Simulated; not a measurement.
# Mg2NCl (R-3m): band gap under exact exchange in Python

The task is the band gap under exact exchange, for Mg2NCl (R-3m).

Program: the Python package of the program. The levels of theory stand in the script. These are calculated values, not measurements.

**1. Starting point**

The structure is trigonal, space group R-3m (No. 166). Conventional cell: a = 3.321 Å, b = 3.321 Å, c = 18.009 Å, α = 90.00°, β = 90.00°, γ = 120.00°. Mg (site symmetry 3m) has 3 N at 2.17 Å and 3 Cl at 2.76 Å as nearest neighbours. Around N (site symmetry -3m) lie 6 Mg at 2.17 Å. Around Cl (site symmetry -3m) lie 6 Mg at 2.76 Å.

The script reads mg2ncl.vasp:

```text
Mg2NCl
1.0
   1.66066662    0.95878632    6.00297700
  -1.66066662    0.95878632    6.00297700
   0.00000000   -1.91757264    6.00297700
Mg N Cl
2 1 1
Direct
   0.22281500    0.22281500    0.22281500
   0.77718500    0.77718500    0.77718500
   0.50000000    0.50000000    0.50000000
   0.00000000    0.00000000    0.00000000
```

**2. Script**

The input, hybrid_mg2ncl.py:

```python
"""Band gap of Mg2NCl from semilocal and hybrid functionals."""

import dft as az
from ase.io import read
import numpy as np


def count_gap(report):
    # lowest empty less highest filled band, counting bands; zero where they overlap
    return max(report.get("gap_by_band_count_ev") or 0.0, 0.0)

atoms = read("mg2ncl.vasp", format="vasp")
system = az.Crystal.from_ase(atoms)

calculation = system.calculation()
calculation = calculation.basis(420)
calculation = calculation.kpoints(4, 4, 4)
calculation = calculation.occupations("fixed")
calculation = calculation.band_table()
rows = []
for value in ["pbe", "pbe0", "r2scanh"]:
    rep = calculation.functional(value).run().report
    width = rep["fermi_energy_ev"] - min(e for e in rep["eigenvalues_ev"][0] if e > rep["fermi_energy_ev"] - 10)
    rows.append((value, count_gap(rep), width, rep.get("hybrid", {}).get("n_outer", 0), rep["n_iterations"]))
print("    functional  gap by band count eV  E_F less lowest level within 10 eV (first k)  exchange loops      iterations")
for row in rows:
    print(f"{str(row[0]):>14s}  {row[1]:20.3f}  {row[2]:44.3f}  {row[3]:14d}  {row[4]:14d}")
```

**3. What the engine is handed**

The package turns the script's settings into the engine's input (first run):

```yaml
crystal:
  lattice:
    - [1.66066662, 0.95878632, 6.002977]
    - [-1.66066662, 0.95878632, 6.002977]
    - [0.0, -1.91757264, 6.002977]
  atoms:
    - { symbol: Mg, position: [0.22281500000000004, 0.222815, 0.22281500000000004] }
    - { symbol: Mg, position: [0.777185, 0.777185, 0.777185] }
    - { symbol: "N", position: [0.49999999999999994, 0.49999999999999994, 0.49999999999999994] }
    - { symbol: Cl, position: [0.0, 0.0, 0.0] }
basis:
  ecutwfc: 420.0
kpoints:
  mp_grid:
    grid: [4, 4, 4]
hamiltonian:
  xc: pbe
scf:
  occupations:
    method: fixed
output:
  eigenvalues: true
```

**4. The run**

Run with:

```console
> python hybrid_mg2ncl.py
```

Log:

```text
DeckWarning: basis.ecutwfc = 420 eV is below the records' recommended 500 eV, and the density's cutoff is lower with it unless basis.ecutrho_ratio is high enough to keep the records' density cutoff: compare with a run at a higher cutoff
    functional  gap by band count eV  E_F less lowest level within 10 eV (first k)  exchange loops      iterations
           pbe                 2.233                                         6.238               0               6
          pbe0                 4.151                                         6.705               2              13
       r2scanh                 3.572                                         6.609               2              13
```

(Warnings from the package without file and line.)

Wall time 36 s (1 thread of Arm Neoverse V1, shared host); peak memory 1.1 GiB.

**5. Inputs of later runs**

The engine's inputs for the other runs:

Run 2, against run 1:

```diff
@@ -17 +17 @@
-  xc: pbe
+  xc: pbe0
```

Run 3, against run 1:

```diff
@@ -17 +17 @@
-  xc: pbe
+  xc: r2scanh
```

**6. Run by run**

From the records of these 3 runs:

| run | functional | energy (eV/atom) | gap on the mesh (eV) | SCF cycles | CPU time (s) |
| --- | --- | --- | --- | --- | --- |
| 1 | pbe | -1328.9097 | 2.23 | 6 | 0.76 |
| 2 | pbe0 | -1329.3835 | 4.15 | 13 | 14 |
| 3 | r2scanh | -1331.5689 | 3.57 | 13 | 18 |

Totals hang on functional and potentials, so only runs at one level compare.

**7. Outcome**

| quantity | value |
| --- | --- |
| runs compared | 3 |

**Reading.** PBE gives 2.23 eV, PBE0 gives 4.15 eV and r2SCANh gives 3.57 eV. The widest is 1.92 eV above the narrowest. Notes:
- In some runs the cutoff lies under the one recommended for their potentials.
- Under fixed occupations the level called the Fermi level is the highest filled one on the SCF mesh; off the mesh a filled band can lie a little above it.
- The k-point mesh is coarse, and energy and stress weren't tested for convergence.
- This cell is a computed structure, which may not be the phase found in nature.
- Gaps are read on a coarse mesh, so the true band edges can lie between its points.
